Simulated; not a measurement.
# CH2BBrO: single points with varied inputs

How do the results and run time of CH2BBrO respond when the settings are drawn wide?

The runs use an electronic-structure code, Gaussian basis; the settings change from run to run.

## 1. The relaxed structure

The structure was relaxed beforehand with PBE0-D4 in a triple-zeta def2 set.

SMILES `O=CBBr`, 6 atoms, charge 0, spin multiplicity 1.

Atoms are counted from 1 here; the program's logs count them from 0.

Bond lengths: O1–C2 1.210 Å, C2–B3 1.578 Å, C2–H5 1.113 Å, B3–Br4 1.892 Å, B3–H6 1.188 Å. Angles: O1–C2–B3 117.0°, O1–C2–H5 120.3°, B3–C2–H5 122.7°, C2–B3–Br4 117.4°, C2–B3–H6 123.2°, Br4–B3–H6 119.3°.

## 2. SVWN5/def2-mTZVP

This run has unrestricted orbitals, atoms shaken by 0.08 Å, density fitting with cc-pVTZ-jkfit, a grid of angular degree 11, the search for lower states set to light.

The input, in.yaml:

```yaml
crystal:
  periodic: [false, false, false]
  atoms:
    - {symbol: O, position_ang: [1.076198, -1.352796, 0.376049]}
    - {symbol: C, position_ang: [0.795745, -0.488015, -0.265124]}
    - {symbol: B, position_ang: [-0.583537, 0.264970, 0.424120]}
    - {symbol: Br, position_ang: [-1.979482, 0.394700, -0.726957]}
    - {symbol: H, position_ang: [1.214187, -0.006574, -1.164398]}
    - {symbol: H, position_ang: [-0.472712, 1.034628, 1.549336]}
basis:
  gaussian: {orbitals: def2-mTZVP, fitting: {mean_field: cc-pVTZ-jkfit}, final_grid: {core_spheres: 5, valence_spheres: 4, degree: 11}}
magnetization: {spin_polarized: true, initial_magnetization: 0}
hamiltonian: {xc: {name: SVWN5}}
scf: {lower_state_search: light}
output: {forces: true}
```

Run with:

```sh
dft run in.yaml --threads 2 --pin off --events-out ev --progress --plain --max-ram 4352MiB
```

What it wrote:

```text
Functional definition: SVWN5
  name "SVWN5"
  cite "Dirac, Proc. Camb. Phil. Soc. 26, 376 (1930) doi:10.1017/S0305004100016108"
  cite "Slater, Phys. Rev. 81, 385 (1951) doi:10.1103/PhysRev.81.385"
  cite "Vosko, Wilk & Nusair, Can. J. Phys. 58, 1200 (1980) doi:10.1139/p80-159"
  exchange = slater_x
  correlation = vwn5_c
504 factors; integrals over basis functions are off by at most 2.7e-1 eV
mean field evaluation 1: about -73702.8326 eV, gradient 4.2e1 eV
mean field evaluation 2: about -73653.5327 eV, gradient 1.0e2 eV
mean field evaluation 4: about -73709.7474 eV, gradient 1.0e1 eV
mean field evaluation 8: about -73710.2961 eV, gradient 1.5e-1 eV
mean field evaluation 16: about -73710.2944 eV, gradient 1.5e-4 eV
mean field -73710.29443628 eV, -2708.8033579013 hartree, gradient 5.1e-5 eV, S^2 0.000000; 1 other end points of the search recorded, 0 dependent functions left out
the calculation of the forces begins
reference -73710.29447117 eV, -2708.8033591836 hartree; 28, 28 occupied and 76, 76 virtual orbitals, 504 factors
Total energy: -73710.29447117 eV, -2708.8033591836 hartree
Atom 0 at     1.076198    -1.352796     0.376049 Å, force     4.319464    -9.572685     5.143770 eV/Å
Atom 1 at     0.795745    -0.488015    -0.265124 Å, force    -6.398268    10.087044    -2.467948 eV/Å
Atom 2 at    -0.583537     0.264970     0.424120 Å, force     3.112819     1.833743     0.878643 eV/Å
Atom 3 at    -1.979482     0.394700    -0.726957 Å, force    -1.541516    -0.056048    -0.657486 eV/Å
Atom 4 at     1.214187    -0.006574    -1.164398 Å, force     0.950677    -0.485086    -1.044616 eV/Å
Atom 5 at    -0.472712     1.034628     1.549336 Å, force    -0.443176    -1.806968    -1.852364 eV/Å
Dipole moment:    -0.081425     0.238910    -0.196405 e Å
```

Wall time 2.4 s (2 threads of AMD EPYC, shared host); peak memory 0.34 GiB.

Largest force 12.197 eV/Å, dipole 1.54 D, ⟨S²⟩ 0.000.

## 3. PBE0-DH/def2-TZVPP

This run has atoms shaken by 0.08 Å, relativity set to none.

The input, in.yaml:

```yaml
crystal:
  periodic: [false, false, false]
  atoms:
    - {symbol: O, position_ang: [0.963522, -1.512443, 0.372609]}
    - {symbol: C, position_ang: [0.746647, -0.296701, -0.159093]}
    - {symbol: B, position_ang: [-0.599356, 0.482487, 0.422539]}
    - {symbol: Br, position_ang: [-1.938707, 0.435228, -0.709530]}
    - {symbol: H, position_ang: [1.353380, -0.061968, -0.973339]}
    - {symbol: H, position_ang: [-0.596008, 0.950335, 1.339280]}
basis:
  gaussian: {orbitals: def2-TZVPP}
hamiltonian: {xc: {name: PBE0-DH}, pseudopotentials: {relativity: none}}
output: {forces: true}
```

Launched as before.

What it wrote (excerpt; [...] marks lines left out):

```text
Functional definition: PBE0-DH
  name "PBE0-DH"
  cite "Brémond & Adamo, J. Chem. Phys. 135, 024106 (2011) doi:10.1063/1.3604569"
  cite "Perdew, Burke & Ernzerhof, Phys. Rev. Lett. 77, 3865 (1996) doi:10.1103/PhysRevLett.77.3865"
[...]
1072 factors; integrals over basis functions are off by at most 7.9e-4 eV
[...]
mean field -73821.03672013 eV, -2712.8730617691 hartree, gradient 2.4e-6 eV, S^2 0.000000; 0 other end points of the search recorded, 0 dependent functions left out
12 core orbitals not correlated: weight in the atoms' cores, before any rotation towards them, 1.000 or more for the frozen orbitals, at most 0.000 for the correlated occupied ones
reference -73821.03673731 eV, -2712.8730624001 hartree; 16, 16 occupied and 141, 141 virtual orbitals, 1072 factors
second order -25.89418987 eV of doubles, -0.00000000 eV of singles
[...]
Total energy: -73824.27351104 eV, -2712.9920116409 hartree
Atom 0 at     0.963522    -1.512443     0.372609 Å, force    -1.209997     6.469362    -2.575811 eV/Å
Atom 1 at     0.746647    -0.296701    -0.159093 Å, force    -1.271936    -6.511627     4.887009 eV/Å
Atom 2 at    -0.599356     0.482487     0.422539 Å, force     4.553684    -3.252694    -3.903267 eV/Å
Atom 3 at    -1.938707     0.435228    -0.709530 Å, force    -2.965560    -0.001211    -2.126859 eV/Å
Atom 4 at     1.353380    -0.061968    -0.973339 Å, force     1.062973     0.784035    -1.484948 eV/Å
Atom 5 at    -0.596008     0.950335     1.339280 Å, force    -0.169164     2.512136     5.203877 eV/Å
Dipole moment:    -0.179189     0.556965    -0.203625 e Å
```

It took 37 s on 2 threads of AMD EPYC, shared host; peak memory 0.56 GiB.

Largest force 8.240 eV/Å, dipole 2.98 D.

## 4. PBE0/aug-cc-pVTZ

Set apart from the defaults: charge +1, multiplicity 2, D3(BJ) dispersion.

The input, in.yaml:

```yaml
crystal:
  periodic: [false, false, false]
  atoms:
    - {symbol: O, position_ang: [1.082121, -1.386090, 0.314079]}
    - {symbol: C, position_ang: [0.758339, -0.358502, -0.237535]}
    - {symbol: B, position_ang: [-0.504180, 0.394360, 0.336479]}
    - {symbol: Br, position_ang: [-2.059617, 0.428827, -0.739926]}
    - {symbol: H, position_ang: [1.304455, -0.012180, -1.143727]}
    - {symbol: H, position_ang: [-0.539017, 0.869585, 1.424431]}
basis:
  gaussian: {orbitals: aug-cc-pVTZ}
total_charge: 1
magnetization: {spin_polarized: true, initial_magnetization: 1}
hamiltonian: {xc: {name: PBE0}, dispersion: d3bj}
output: {forces: true}
```

The command is unchanged.

What it wrote (excerpt; [...] marks lines left out):

```text
Functional definition: PBE0
  name "PBE0"
  cite "Adamo & Barone, J. Chem. Phys. 110, 6158 (1999) doi:10.1063/1.478522"
  cite "Perdew, Burke & Ernzerhof, Phys. Rev. Lett. 77, 3865 (1996) doi:10.1103/PhysRevLett.77.3865"
  parent pbe
[...]
1261 factors; their error is unknown
[...]
mean field -73819.32739578 eV, -2712.8102452575 hartree, gradient 5.5e-5 eV, S^2 0.758591; 0 other end points of the search recorded, 0 dependent functions left out
[...]
reference -73819.32742738 eV, -2712.8102464190 hartree; 28, 27 occupied and 215, 216 virtual orbitals, 1261 factors
Total energy: -73819.42831890 eV, -2712.8139541140 hartree
Atom 0 at     1.082121    -1.386090     0.314079 Å, force    -0.503461     1.731325    -1.019021 eV/Å
Atom 1 at     0.758339    -0.358502    -0.237535 Å, force     1.539151    -2.587378     0.473340 eV/Å
Atom 2 at    -0.504180     0.394360     0.336479 Å, force    -2.674018     0.939173    -0.019185 eV/Å
Atom 3 at    -2.059617     0.428827    -0.739926 Å, force     1.160733    -0.179713     0.511398 eV/Å
Atom 4 at     1.304455    -0.012180    -1.143727 Å, force     0.009327     0.130413     0.103172 eV/Å
Atom 5 at    -0.539017     0.869585     1.424431 Å, force     0.468268    -0.033820    -0.049704 eV/Å
Dipole moment:     0.938425     0.041743     0.058814 e Å
```

Run time: 43 s. Hardware: 2 threads of AMD EPYC, shared host; peak memory 0.84 GiB.

Largest force 3.048 eV/Å, ⟨S²⟩ 0.759.

## 5. wB97M-V/cc-pVTZ

Options: coordinates scaled by 0.96.

The input, in.yaml:

```yaml
crystal:
  periodic: [false, false, false]
  atoms:
    - {symbol: O, position_ang: [1.038837, -1.330646, 0.301516]}
    - {symbol: C, position_ang: [0.728006, -0.344162, -0.228034]}
    - {symbol: B, position_ang: [-0.484013, 0.378585, 0.323020]}
    - {symbol: Br, position_ang: [-1.977233, 0.411674, -0.710329]}
    - {symbol: H, position_ang: [1.252277, -0.011692, -1.097978]}
    - {symbol: H, position_ang: [-0.517457, 0.834802, 1.367454]}
basis:
  gaussian: {orbitals: cc-pVTZ}
hamiltonian: {xc: {name: wB97M-V}}
output: {forces: true}
```

Launched as before.

What it wrote (excerpt; [...] marks lines left out):

```text
Functional definition: wB97M-V
  name "wB97M-V"
  cite "Mardirossian & Head-Gordon, J. Chem. Phys. 144, 214110 (2016) doi:10.1063/1.4952647"
  cite "Becke, J. Chem. Phys. 107, 8554 (1997) doi:10.1063/1.475007"
  cite "Vydrov & Van Voorhis, J. Chem. Phys. 133, 244103 (2010) doi:10.1063/1.3521275"
  # Of w^i u^j: cxij and so on, Table III.
[...]
  gx(w, u) = 1 - cx + cx01*u + cx10*w
  gss(w, u) = css00 + css04*u^4 + css10*w + css20*w^2 + css43*w^4*u^3
  gos(w, u) = cos00 + cos10*w + (cos20 + cos21*u)*w^2 + (cos60 + cos61*u)*w^6
[...]
      + integral(e_c_pw_mod_opposite_spin*gos(b97_w_opposite, b97_u_opposite)) + vv10(b, c)
1059 factors; their error is unknown
197 factors; integrals over basis functions are off by at most 1.8e-5 eV
[...]
mean field -73836.01591305 eV, -2713.4235369554 hartree, gradient 8.5e-5 eV, S^2 0.000000; 0 other end points of the search recorded, 0 dependent functions left out
[...]
reference -73836.01595007 eV, -2713.4235383158 hartree; 28, 28 occupied and 133, 133 virtual orbitals, 1059 factors
Total energy: -73836.01595007 eV, -2713.4235383158 hartree
Atom 0 at     1.038837    -1.330646     0.301516 Å, force     1.434829    -4.588625     2.440898 eV/Å
Atom 1 at     0.728006    -0.344162    -0.228034 Å, force    -0.525591     3.142421    -1.746374 eV/Å
Atom 2 at    -0.484013     0.378585     0.323020 Å, force    -0.030941     0.448024     0.645745 eV/Å
Atom 3 at    -1.977233     0.411674    -0.710329 Å, force    -1.643809     0.056928    -1.096666 eV/Å
Atom 4 at     1.252277    -0.011692    -1.097978 Å, force     0.741179     0.503158    -1.309020 eV/Å
Atom 5 at    -0.517457     0.834802     1.367454 Å, force     0.024333     0.438095     1.065418 eV/Å
Dipole moment:    -0.082401     0.369599    -0.146858 e Å
```

Run time: 31 s. Hardware: 2 threads of AMD EPYC, shared host; peak memory 0.46 GiB.

Largest force 5.392 eV/Å, dipole 1.95 D.

(Continued in part 2 of 2.)
